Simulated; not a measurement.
# SiO2 (Cristobalite): a point defect seen from the nuclei (Br on an O site), part 2 of 3

Aim: the field gradients at and around a point defect: Br on an O site in SiO2 (Cristobalite), cell charge +1. The cell is a supercell built from a COD entry. Planned: a single point, then a relaxation, then a check of algorithm with kind.

DFT, PBE, plane-wave PAW, default files, scalar-relativistic, as far as a step names no other. Earlier steps stand in the parts before.

## Step 3: Ions relaxed

Changes to input.yaml since step 2:

```diff
@@ -45 +45,4 @@
     contact_densities: true
+relax:
+  f_tol: 0.03
+  max_steps: 40
```

On the command line:

```
> dft run input.yaml --threads 1 --pin off --max-ram 3072MiB --backend cpu --events-out ev --progress --plain --runs-dir out
```

The program printed:

```text
Warning: output.stress: scf.convergence.dr2_threshold = 1e-7 eV (the SCF's general default) is looser than the 2.4e-9 eV advised for a printed stress (1e-10 eV for each atom of the cell: 24). What an SCF threshold leaves in a stress goes as its square root, and in the free energy as the threshold itself, and one threshold admits the most on a small cell: of the crystals measured, under no hybrid functional and no lock of the moments, on runs that ended without the residual-converged pass, on stresses that held no estimate of that error, the worst erred by over 100 MPa in a component at 1e-7 eV an atom and by under 5 at 1e-10. Every solve of this run answers to scf.convergence.dr2_threshold, and the tensor of one is reported: a single SCF on the reported geometry and on this run's grids (its basis.xc_grid and basis.ecutrho_ratio typed), with scf.convergence.dr2_threshold at 2.4e-9 eV or tighter, prints it and tightens no other solve. Else set scf.convergence.dr2_threshold to 2.4e-9 eV or tighter. The threshold is an SCF's pass mark: one that does not reach it within its budget of iterations ends unconverged, or closes short of it on a stop that the run arms, and scf.convergence.dr2_threshold's page says what that costs each kind of run
Warning: RAYON_NUM_THREADS=1 ignored (pool sized by the plan → 1); use --threads N
Engine: dft, x86_64-unknown-linux-gnu
Pseudopotentials: kind: paw
Pseudopotential: Si, paw, valence charge 4, recommended cutoff 420 eV (normal), Si.paw
Pseudopotential: Br, paw, valence charge 7, recommended cutoff 420 eV (normal), Br.paw
Pseudopotential: O, paw, valence charge 6, recommended cutoff 420 eV (normal), O.paw
Functional definition: PBE
  parameter kappa = 0.804
  parameter beta = 0.06672455060314922
  exchange = pbe_x(kappa = kappa, mu = beta*pi^2/3)
  correlation = pbe_c(beta = beta)
Crystal: 24 atoms, lattice volume = 345.648 Å³
Basis set: ecut = 420 eV, 6755 PW (Γ), exchange–correlation on 120×120×96 points (8 copies of the dense FFT grid, shifted against one another)
Bands: 88, of which v1, the nominal top of the filled ones, is band 64 counted from 1 (63 counted from 0)
Symmetry: 1 space group operations
Space group: P1 (ITA 1), of the structure as read, at distance tolerance 7.0e-5 Å
k-points: 14 of 27 (time reversal used)
Non-local potential: Si, projectors of the file, l = 0: 2, l = 1: 2, l = 2: 2
Non-local potential: Br, projectors of the file, l = 0: 2, l = 1: 2, l = 2: 2
Non-local potential: O, projectors of the file, l = 0: 2, l = 1: 2, l = 2: 1
PAW form: soft (Blöchl's): semilocal exchange-correlation on the pseudo side does not see the compensation charge
PAW one-centre angular grid: Si, 110 points (default); XC on 64 Gauss nodes
PAW one-centre angular grid: Br, 110 points (default); XC on 64 Gauss nodes
PAW one-centre angular grid: O, 110 points (default); XC on 64 Gauss nodes
Initial density: superposition of atomic densities (neutral atoms scaled as one to the charged cell's electrons: chi_scale 0, normalization atom), corrected by the library's trained network
Initial wavefunctions: pseudopotential atomic-orbital guess
Functional: x = pbe(κ = 0.804, μ = 0.2195149727645171), c = pbe(β = 0.06672455060314922)
SCF iter   1: F=—  HF=-16394.426732 eV  |F-HF|=—  |Δ(HF+E_count)|=         —  Δρ=1.63e-2  dr2=9.15e-1  ethr=1.77e-3  ⟨swp⟩=9.6  Hψ=7007  notcnv=0  defer=159
preconditioner: auto → Resta (q_TF=auto, 2.312 Å⁻¹)  ε∞=2.8  [insulator: Δε(μ)=6.045 eV  Ē_g=16.702 eV  σ=0.010 eV  W_gap=1.00  n_scr=68 (ndim 8)  ℏωp=22.6 eV  f_vac=0.207  D(μ)=0.00/eV (n_scr^D=0)  ε∞_Penn≈2.8]
SCF iter   2: F=—  HF=-16394.165069 eV  |F-HF|=—  |Δ(HF+E_count)|=   2.62e-1  Δρ=3.86e-3  dr2=6.13e-2  ethr=7.15e-4  ⟨swp⟩=3.0  Hψ=2210  notcnv=0  defer=270
SCF iter   3: F=—  HF=-16394.156172 eV  |F-HF|=—  |Δ(HF+E_count)|=   8.90e-3  Δρ=1.88e-3  dr2=2.22e-2  ethr=4.79e-5  ⟨swp⟩=3.0  Hψ=1752  notcnv=0  defer=270
SCF iter   4: F=—  HF=-16394.151877 eV  |F-HF|=—  |Δ(HF+E_count)|=   4.29e-3  Δρ=4.37e-4  dr2=6.26e-4  ethr=1.74e-5  ⟨swp⟩=3.9  Hψ=2042  notcnv=0  defer=270
SCF iter   5: F=—  HF=-16394.152136 eV  |F-HF|=—  |Δ(HF+E_count)|=   2.60e-4  Δρ=2.66e-4  dr2=1.83e-4  ethr=4.89e-7  ⟨swp⟩=2.1  Hψ=2110  notcnv=0  defer=270
SCF iter   6: F=—  HF=-16394.152143 eV  |F-HF|=—  |Δ(HF+E_count)|=   7.01e-6  Δρ=9.75e-5  dr2=2.47e-5  ethr=1.43e-7  ⟨swp⟩=2.0  Hψ=1849  notcnv=0  defer=270
SCF iter   7: F=-16394.152149 eV  HF=-16394.152148 eV  |F-HF|=1.16e-6  |Δ(HF+E_count)|=   4.25e-6  Δρ=1.41e-5  dr2=7.49e-7  ethr=1.76e-8  ⟨swp⟩=4.9  Hψ=4037  notcnv=0
SCF 1 converged in 7 iterations: F = -16394.152149 eV  dr2 = 7.49e-7
relax step   1: F+E_penalty+E_count = -16394.15214869 eV  Δ(F+E_penalty+E_count) = +0.000e0 eV  max|allowed force component| = 3.549e1 eV/Å  Δτ_max = 0.0000 Å  (7 SCF iters, dr2 threshold 2.25e-5 eV, accepted)
Initial density: handed on by an earlier stage of this run
Initial wavefunctions: those handed on with the density
iter 1 solved again at ethr=4.09e-4 eV; its pass at ethr=3.10e-3 eV (dr2=5.24e-1 eV) is discarded
SCF iter   1: F=—  HF=-16405.457775 eV  |F-HF|=—  |Δ(HF+E_count)|=         —  Δρ=1.45e-2  dr2=5.33e-1  ethr=4.09e-4  ⟨swp⟩=1.4  Hψ=5800  notcnv=0  defer=266
preconditioner: auto → Resta (q_TF=auto, 2.312 Å⁻¹)  ε∞=2.9  [insulator: Δε(μ)=5.827 eV  Ē_g=16.566 eV  σ=0.010 eV  W_gap=1.00  n_scr=68 (ndim 8)  ℏωp=22.6 eV  f_vac=0.216  D(μ)=0.00/eV (n_scr^D=0)  ε∞_Penn≈2.9]
SCF iter   2: F=—  HF=-16405.334721 eV  |F-HF|=—  |Δ(HF+E_count)|=   1.23e-1  Δρ=6.99e-3  dr2=1.10e-1  ethr=4.09e-4  ⟨swp⟩=3.0  Hψ=1763  notcnv=0  defer=266
SCF iter   3: F=—  HF=-16405.320549 eV  |F-HF|=—  |Δ(HF+E_count)|=   1.42e-2  Δρ=2.45e-3  dr2=1.60e-2  ethr=8.62e-5  ⟨swp⟩=3.1  Hψ=1998  notcnv=0  defer=269
SCF iter   4: F=—  HF=-16405.318698 eV  |F-HF|=—  |Δ(HF+E_count)|=   1.85e-3  Δρ=6.20e-4  dr2=1.76e-3  ethr=1.25e-5  ⟨swp⟩=3.0  Hψ=2154  notcnv=0  defer=269
SCF iter   5: F=—  HF=-16405.319093 eV  |F-HF|=—  |Δ(HF+E_count)|=   3.95e-4  Δρ=1.91e-4  dr2=1.45e-4  ethr=1.37e-6  ⟨swp⟩=2.1  Hψ=1647  notcnv=0  defer=269
SCF iter   6: F=—  HF=-16405.319150 eV  |F-HF|=—  |Δ(HF+E_count)|=   5.72e-5  Δρ=1.19e-4  dr2=3.67e-5  ethr=7.81e-8  ⟨swp⟩=3.0  Hψ=4881  notcnv=0
SCF iter   7: F=-16405.319150 eV  HF=-16405.319148 eV  |F-HF|=1.55e-6  |Δ(HF+E_count)|=   1.58e-6  Δρ=2.02e-5  dr2=1.49e-6  ethr=2.87e-8  ⟨swp⟩=4.0  Hψ=3696  notcnv=0
SCF 2 converged in 7 iterations: F = -16405.319150 eV  dr2 = 1.49e-6
relax step   2: F+E_penalty+E_count = -16405.31914979 eV  Δ(F+E_penalty+E_count) = -1.117e1 eV  max|allowed force component| = 1.259e1 eV/Å  Δτ_max = 0.1946 Å  (7 SCF iters, dr2 threshold 1.00e-4 eV, accepted)
SCF iter   1: F=—  HF=-16408.769580 eV  |F-HF|=—  |Δ(HF+E_count)|=         —  Δρ=7.18e-3  dr2=1.63e-1  ethr=2.43e-3  ⟨swp⟩=6.2  Hψ=3912  notcnv=0  defer=179
preconditioner: auto → Resta (q_TF=auto, 2.312 Å⁻¹)  ε∞=2.9  [insulator: Δε(μ)=5.757 eV  Ē_g=16.502 eV  σ=0.010 eV  W_gap=1.00  n_scr=68 (ndim 8)  ℏωp=22.6 eV  f_vac=0.207  D(μ)=0.00/eV (n_scr^D=0)  ε∞_Penn≈2.9]
SCF iter   2: F=—  HF=-16408.734156 eV  |F-HF|=—  |Δ(HF+E_count)|=   3.54e-2  Δρ=3.77e-3  dr2=3.96e-2  ethr=1.27e-4  ⟨swp⟩=3.0  Hψ=2252  notcnv=0  defer=258
SCF iter   3: F=—  HF=-16408.727835 eV  |F-HF|=—  |Δ(HF+E_count)|=   6.32e-3  Δρ=1.02e-3  dr2=3.49e-3  ethr=3.09e-5  ⟨swp⟩=3.0  Hψ=1810  notcnv=0  defer=258
SCF iter   4: F=—  HF=-16408.727682 eV  |F-HF|=—  |Δ(HF+E_count)|=   1.53e-4  Δρ=5.16e-4  dr2=8.52e-4  ethr=2.73e-6  ⟨swp⟩=2.1  Hψ=1979  notcnv=0  defer=258
SCF iter   5: F=—  HF=-16408.727630 eV  |F-HF|=—  |Δ(HF+E_count)|=   5.16e-5  Δρ=1.00e-4  dr2=5.27e-5  ethr=7.81e-8  ⟨swp⟩=3.6  Hψ=4912  notcnv=0
SCF iter   6: F=-16408.727665 eV  HF=-16408.727663 eV  |F-HF|=2.00e-6  |Δ(HF+E_count)|=   3.27e-5  Δρ=3.34e-5  dr2=4.22e-6  ethr=4.12e-8  ⟨swp⟩=4.0  Hψ=3632  notcnv=0
SCF 3 converged in 6 iterations: F = -16408.727665 eV  dr2 = 4.22e-6
relax step   3: F+E_penalty+E_count = -16408.72766488 eV  Δ(F+E_penalty+E_count) = -3.409e0 eV  max|allowed force component| = 4.387e0 eV/Å  Δτ_max = 0.1948 Å  (6 SCF iters, dr2 threshold 1.00e-4 eV, accepted)
[... 7 lines left out ...]
relax step   4: F+E_penalty+E_count = -16409.94608729 eV  Δ(F+E_penalty+E_count) = -1.218e0 eV  max|allowed force component| = 1.664e0 eV/Å  Δτ_max = 0.1949 Å  (5 SCF iters, dr2 threshold 1.00e-4 eV, accepted)
[... 9 lines left out ...]
relax step   5: F+E_penalty+E_count = -16410.74819617 eV  Δ(F+E_penalty+E_count) = -8.021e-1 eV  max|allowed force component| = 6.971e-1 eV/Å  Δτ_max = 0.2000 Å  (6 SCF iters, dr2 threshold 1.00e-4 eV, accepted)
[... 9 lines left out ...]
relax step   6: F+E_penalty+E_count = -16410.87591608 eV  Δ(F+E_penalty+E_count) = -1.277e-1 eV  max|allowed force component| = 6.196e-1 eV/Å  Δτ_max = 0.2000 Å  (6 SCF iters, dr2 threshold 6.99e-5 eV, accepted)
[... 7 lines left out ...]
relax step   7: F+E_penalty+E_count = -16410.91336423 eV  Δ(F+E_penalty+E_count) = -3.745e-2 eV  max|allowed force component| = 1.650e-1 eV/Å  Δτ_max = 0.0550 Å  (5 SCF iters, dr2 threshold 6.74e-5 eV, accepted)
[... 7 lines left out ...]
relax step   8: F+E_penalty+E_count = -16410.91602211 eV  Δ(F+E_penalty+E_count) = -2.658e-3 eV  max|allowed force component| = 1.737e-2 eV/Å  Δτ_max = 0.0104 Å  (5 SCF iters, dr2 threshold 1.93e-6 eV, accepted)
iter 1 solved again at ethr=4.27e-10 eV; its pass at ethr=3.10e-3 eV (dr2=5.46e-7 eV) is discarded
SCF iter   1: F=—  HF=-16410.915996 eV  |F-HF|=—  |Δ(HF+E_count)|=         —  Δρ=1.28e-5  dr2=5.46e-7  ethr=4.27e-10  ⟨swp⟩=1.0  Hψ=2968  notcnv=0  defer=261
preconditioner: auto → Resta (q_TF=auto, 2.312 Å⁻¹)  ε∞=3.0  [insulator: Δε(μ)=5.336 eV  Ē_g=16.091 eV  σ=0.010 eV  W_gap=1.00  n_scr=68 (ndim 8)  ℏωp=22.6 eV  f_vac=0.177  D(μ)=0.00/eV (n_scr^D=0)  ε∞_Penn≈3.0]
SCF iter   2: F=—  HF=-16410.916022 eV  |F-HF|=—  |Δ(HF+E_count)|=   2.64e-5  Δρ=5.58e-6  dr2=1.52e-7  ethr=4.27e-10  ⟨swp⟩=2.1  Hψ=1632  notcnv=0  defer=261
SCF iter   3: F=-16410.916022 eV  HF=-16410.916022 eV  |F-HF|=1.51e-8  |Δ(HF+E_count)|=   6.34e-8  Δρ=3.18e-6  dr2=4.37e-8  ethr=7.81e-11  ⟨swp⟩=4.0  Hψ=3751  notcnv=0
SCF 9 converged in 3 iterations: F = -16410.916022 eV  dr2 = 4.37e-8
relax step   9: F+E_penalty+E_count = -16410.91602225 eV  Δ(F+E_penalty+E_count) = -1.463e-7 eV  max|allowed force component| = 1.739e-2 eV/Å  Δτ_max = 0.0000 Å  (3 SCF iters, accepted)
NSCF: frozen V_eff on 14 k-points
the band table was solved once a step of the walk had ended and its energy, with any forces and stress, was formed, with the checks that follow a solve (7611 applications of the Hamiltonian). They found nothing against the state; the energy, forces and stress were not computed again (output.eigenvalues in the input reference)
SCF converged after 3 iterations
Free energy (F): -16410.916022 eV
Harris-Foulkes:  -16410.916022 eV  (|F-HF|=1.51e-8)
Internal energy: -16410.916022 eV  (E = F + TS)
E sigma→0 (E₀):  -16410.916022 eV
Fermi energy:    4.525548 eV
--- Per-component energies (eV) ---
[... 15 lines left out ...]
--- Forces (eV/Å), atoms counted from 1 ---
  atom   1  Si    -0.00496253    -0.01176553     0.01597927
  atom   2  Si     0.00256796    -0.01128509    -0.00860806
  atom   3  Si     0.00828410    -0.00100595     0.00250888
  atom   4  Si    -0.00033404    -0.01739009     0.00726202
  atom   5  Si    -0.00568252    -0.00110229     0.00935936
  atom   6  Si     0.00056700    -0.00809914     0.00544605
  atom   7  Si     0.00068851    -0.00715015    -0.00487345
  atom   8  Si    -0.00674661    -0.00152294     0.00165980
  atom   9  Br     0.00563045     0.00226904    -0.01432194
  atom  10  O     -0.00151919     0.00343458    -0.00454319
  atom  11  O      0.00240587     0.00289292     0.00016392
  atom  12  O     -0.00688750     0.00641017    -0.00488855
  atom  13  O      0.00357041     0.00341644    -0.00503457
  atom  14  O     -0.00279974     0.00829271    -0.00387152
  atom  15  O     -0.00003461    -0.00005202    -0.00094657
  atom  16  O     -0.00351310    -0.00322681     0.00571358
  atom  17  O     -0.00339443     0.00735312     0.00537440
  atom  18  O     -0.00514060     0.00631636     0.00039263
  atom  19  O      0.00746641     0.00089570    -0.00846290
  atom  20  O      0.00150248     0.00238138    -0.00183710
  atom  21  O      0.00141384     0.01133947    -0.00128285
  atom  22  O     -0.00240238     0.01235137     0.00542341
  atom  23  O      0.00520775     0.00059528     0.00022739
  atom  24  O      0.00413843    -0.00534007    -0.00079460
  max |Σ_I F_I| component: 4.54e-5 eV/Å
--- Stress (GPa, compression-positive) ---
        2.509852       0.027460      -0.289855
        0.027461       4.468203      -2.065846
       -0.289857      -2.065845       2.554876
  P = ⅓ Tr σ = 3.1776 GPa (31.776 kbar)
--- PAW observables at the nuclei: V_zz in 10²¹ V/m², potentials from the cell's mean, atoms counted from 1 ---
  atom   1  Si V_zz =    +6.831243   η = 0.1366   by run symmetry: allowed
            electrostatic potential = -1353.498937 V   contact ρ = 12802.384178 e/Å³
  atom   2  Si V_zz =    +1.230670   η = 0.4888   by run symmetry: allowed
            electrostatic potential = -1354.345695 V   contact ρ = 12801.616522 e/Å³
  atom   3  Si V_zz =    +1.469523   η = 0.6993   by run symmetry: allowed
            electrostatic potential = -1354.151181 V   contact ρ = 12801.385749 e/Å³
  atom   4  Si V_zz =    +6.867949   η = 0.1087   by run symmetry: allowed
            electrostatic potential = -1353.706836 V   contact ρ = 12802.882352 e/Å³
  atom   5  Si V_zz =    +1.116577   η = 0.4177   by run symmetry: allowed
            electrostatic potential = -1354.152877 V   contact ρ = 12801.000024 e/Å³
  atom   6  Si V_zz =    -0.848292   η = 0.9357   by run symmetry: allowed
            electrostatic potential = -1354.265395 V   contact ρ = 12801.340824 e/Å³
  atom   7  Si V_zz =    -1.038325   η = 0.9071   by run symmetry: allowed
            electrostatic potential = -1354.187266 V   contact ρ = 12801.111144 e/Å³
  atom   8  Si V_zz =    +1.209913   η = 0.4507   by run symmetry: allowed
            electrostatic potential = -1354.245853 V   contact ρ = 12801.137874 e/Å³
  atom   9  Br V_zz =   -38.389440   η = 0.8068   by run symmetry: allowed   C_q = -239.3963 MHz
            electrostatic potential = -4903.834078 V   contact ρ = 293244.447336 e/Å³
  atom  10  O  V_zz =    +8.018079   η = 0.5175   by run symmetry: allowed   C_q = -4.9594 MHz
            electrostatic potential = -618.746480 V   contact ρ = 2154.439271 e/Å³
  atom  11  O  V_zz =    +9.930299   η = 0.1133   by run symmetry: allowed   C_q = -6.1421 MHz
            electrostatic potential = -618.641649 V   contact ρ = 2153.467795 e/Å³
  atom  12  O  V_zz =    +9.125911   η = 0.2753   by run symmetry: allowed   C_q = -5.6446 MHz
            electrostatic potential = -618.412713 V   contact ρ = 2154.369395 e/Å³
  atom  13  O  V_zz =    +9.767181   η = 0.1326   by run symmetry: allowed   C_q = -6.0412 MHz
            electrostatic potential = -618.666334 V   contact ρ = 2153.606327 e/Å³
  atom  14  O  V_zz =    +9.924867   η = 0.1231   by run symmetry: allowed   C_q = -6.1387 MHz
            electrostatic potential = -618.676995 V   contact ρ = 2153.553610 e/Å³
  atom  15  O  V_zz =    +8.882948   η = 0.2926   by run symmetry: allowed   C_q = -5.4943 MHz
            electrostatic potential = -618.764644 V   contact ρ = 2154.141703 e/Å³
  atom  16  O  V_zz =    +9.932176   η = 0.0991   by run symmetry: allowed   C_q = -6.1433 MHz
            electrostatic potential = -618.320176 V   contact ρ = 2153.808763 e/Å³
  atom  17  O  V_zz =    +9.498011   η = 0.1559   by run symmetry: allowed   C_q = -5.8747 MHz
            electrostatic potential = -618.806125 V   contact ρ = 2153.619136 e/Å³
  atom  18  O  V_zz =    +8.752018   η = 0.3534   by run symmetry: allowed   C_q = -5.4133 MHz
            electrostatic potential = -618.897761 V   contact ρ = 2154.057760 e/Å³
  atom  19  O  V_zz =    +9.473427   η = 0.1659   by run symmetry: allowed   C_q = -5.8595 MHz
            electrostatic potential = -618.400946 V   contact ρ = 2154.070394 e/Å³
  atom  20  O  V_zz =    +9.118990   η = 0.2846   by run symmetry: allowed   C_q = -5.6403 MHz
            electrostatic potential = -618.686091 V   contact ρ = 2154.074525 e/Å³
  atom  21  O  V_zz =    +9.796994   η = 0.2934   by run symmetry: allowed   C_q = -6.0597 MHz
            electrostatic potential = -618.265993 V   contact ρ = 2154.262297 e/Å³
  atom  22  O  V_zz =    +8.634029   η = 0.4805   by run symmetry: allowed   C_q = -5.3403 MHz
            electrostatic potential = -618.371216 V   contact ρ = 2154.998486 e/Å³
  atom  23  O  V_zz =    +9.534871   η = 0.1765   by run symmetry: allowed   C_q = -5.8975 MHz
            electrostatic potential = -618.740928 V   contact ρ = 2153.594810 e/Å³
  atom  24  O  V_zz =    +9.825203   η = 0.1480   by run symmetry: allowed   C_q = -6.0771 MHz
            electrostatic potential = -618.273841 V   contact ρ = 2153.830881 e/Å³
--- Band table (eV; the first three rows and the last of 14) ---
[... 4 lines left out ...]
--- Relaxed structure (9 steps of the walk, 9 accepted, 0 SCFs on fresh bases) ---
  F+E_penalty+E_count = -16410.91602225 eV   max|allowed force component| = 1.739e-2 eV/Å
  atoms:
    - { symbol: Si, position: [0.012040322329217326, -0.05089222515535556, 0.3607604390767121] }
    - { symbol: Si, position: [0.495613457596083, 0.5056712350675437, 0.8041343332832648] }
    - { symbol: Si, position: [0.4455196901480736, 0.7980771843354642, 0.3867033400875324] }
    - { symbol: Si, position: [0.899267674830641, 0.37004887957835875, 0.824262056736153] }
    - { symbol: Si, position: [0.2577561916549414, 0.24779524629408695, 0.42653097064000184] }
    - { symbol: Si, position: [0.7303451974762964, 0.7648613020749313, 0.9502875112179118] }
    - { symbol: Si, position: [0.07446648372552267, 0.6799712408868762, 0.1095012573248908] }
    - { symbol: Si, position: [0.5562775985784728, 0.18273808824118354, 0.6376359783462577] }
    - { symbol: Br, position: [0.0935229496704596, 0.1690457969222221, 0.08690550339630515] }
    - { symbol: O, position: [0.5630982612124544, 0.6362491253246629, 0.586013596824678] }
    - { symbol: O, position: [0.3945040343802616, 0.026510739158526725, 0.35054029637083906] }
    - { symbol: O, position: [0.8580953499716366, 0.588211474111324, 0.8042680263328] }
    - { symbol: O, position: [0.40689843375234286, 0.272770741375101, 0.4796161204128186] }
    - { symbol: O, position: [0.8942174763748661, 0.7839031322121687, 0.982666168858989] }
    - { symbol: O, position: [0.2809273321966969, 0.6700734765670884, 0.9496314126919152] }
    - { symbol: O, position: [0.7991838395791369, 0.10417707555762057, 0.5097368271957503] }
    - { symbol: O, position: [0.14097876258534728, 0.444436770851536, 0.23865634043245249] }
    - { symbol: O, position: [0.560804987830128, 0.987022406285595, 0.8165421434951281] }
    - { symbol: O, position: [0.06976050550917393, 0.2535850558782091, 0.6296121633892491] }
    - { symbol: O, position: [0.602218636054977, 0.7006078442014154, 0.1736328792661459] }
    - { symbol: O, position: [0.22797527752414437, 0.8133954931366651, 0.44419202427082904] }
    - { symbol: O, position: [0.7017871481189921, 0.35584641324399935, 0.9178586709358264] }
    - { symbol: O, position: [0.45616552182724046, 0.3661448606566422, 0.7568116685715607] }
    - { symbol: O, position: [0.9785748670728953, 0.829748643194135, 0.27350027084198725] }
--- Löwdin populations: 24 sites ---
  site symbol       q [e]
[... 24 lines left out ...]
  spilling = 0.013708 (of n_electrons = 128.000000)
```

It took 4.4 min on 1 thread of Intel Xeon Platinum 8488C (Sapphire Rapids), shared host; peak memory 0.85 GiB.

The steps of the relaxation:

| step | energy change (eV) | largest force component (eV/Å) |
| --- | --- | --- |
| 1 | 0.0000 | 35.486 |
| 2 | -11.1670 | 12.590 |
| 3 | -14.5755 | 4.387 |
| 4 | -15.7939 | 1.664 |
| 5 | -16.5960 | 0.697 |
| 6 | -16.7238 | 0.620 |
| 7 | -16.7612 | 0.165 |
| 8 | -16.7639 | 0.017 |
| 9 | -16.7639 | 0.017 |

Largest displacement: 0.706 Å (atom 9, Br); mean 0.244 Å.

The run ends with gap on the mesh 5.34 eV, largest force 0.020 eV/Å, pressure 3.2 GPa.

Beside the values of step 2 (V_zz in 10²¹ V/m²; 9 of 24 rows, with the four largest changes of size):

| site | atoms | V_zz, PBE | V_zz, PBE relaxed | η, PBE | η, PBE relaxed |
| --- | --- | --- | --- | --- | --- |
| Br | 9 | 2.39 | -38.4 | 0.55 | 0.81 |
| Si1 | 1 | -3.42 | 6.83 | 0.05 | 0.14 |
| Si4 | 4 | -3.73 | 6.87 | 0.08 | 0.11 |
| O21 | 21 | 8.51 | 9.80 | 0.24 | 0.29 |
| O22 | 22 | 9.03 | 8.63 | 0.08 | 0.48 |
| O19 | 19 | 8.97 | 9.47 | 0.13 | 0.17 |
| O12 | 12 | 8.78 | 9.13 | 0.14 | 0.28 |
| O16 | 16 | 9.05 | 9.93 | 0.11 | 0.10 |
| O24 | 24 | 8.75 | 9.83 | 0.17 | 0.15 |

Site by site (atoms counted from 1): 11 of 24, those nearest the defect, the farthest of each element and the two largest gradients.

| site | atoms | distance from the defect (Å) | V_zz (10²¹ V/m²) | η | C_Q (MHz) |
| --- | --- | --- | --- | --- | --- |
| Br | 9 | 0.00 | -38.4 | 0.81 | -239 (⁸¹Br) |
| Si4 | 4 | 2.30 | 6.87 | 0.11 | – |
| Si1 | 1 | 2.32 | 6.83 | 0.14 | – |
| O21 | 21 | 2.89 | 9.80 | 0.29 | -6.06 (¹⁷O) |
| O12 | 12 | 2.96 | 9.13 | 0.28 | -5.64 (¹⁷O) |
| O19 | 19 | 3.06 | 9.47 | 0.17 | -5.86 (¹⁷O) |
| O11 | 11 | 3.08 | 9.93 | 0.11 | -6.14 (¹⁷O) |
| O16 | 16 | 3.14 | 9.93 | 0.10 | -6.14 (¹⁷O) |
| O22 | 22 | 3.14 | 8.63 | 0.48 | -5.34 (¹⁷O) |
| Si2 | 2 | 4.76 | 1.23 | 0.49 | – |
| O10 | 10 | 4.84 | 8.02 | 0.52 | -4.96 (¹⁷O) |

Direction of the V_zz axis (Cartesian unit vector):

| site | atom | x | y | z |
| --- | --- | --- | --- | --- |
| Si1 | 1 | -0.10 | -0.63 | 0.77 |
| Si2 | 2 | 0.00 | 0.94 | -0.33 |
| Si3 | 3 | -0.08 | 0.51 | 0.85 |
| Si4 | 4 | 0.09 | 0.98 | -0.18 |
| Si5 | 5 | 0.77 | 0.15 | -0.62 |
| Si8 | 8 | -0.70 | 0.17 | 0.70 |
| Br | 9 | 0.99 | -0.15 | 0.05 |
| O10 | 10 | 0.21 | 0.80 | -0.56 |

The sizes of the gradients above 0.15 moved by 11 % in the median, over a factor of two at the site that moves most (small gradients counted from 0.15; Br, 2.39 to -38.4), with a change of sign at Br, Si1, Si4 and others.

[end of part 2 of 3]
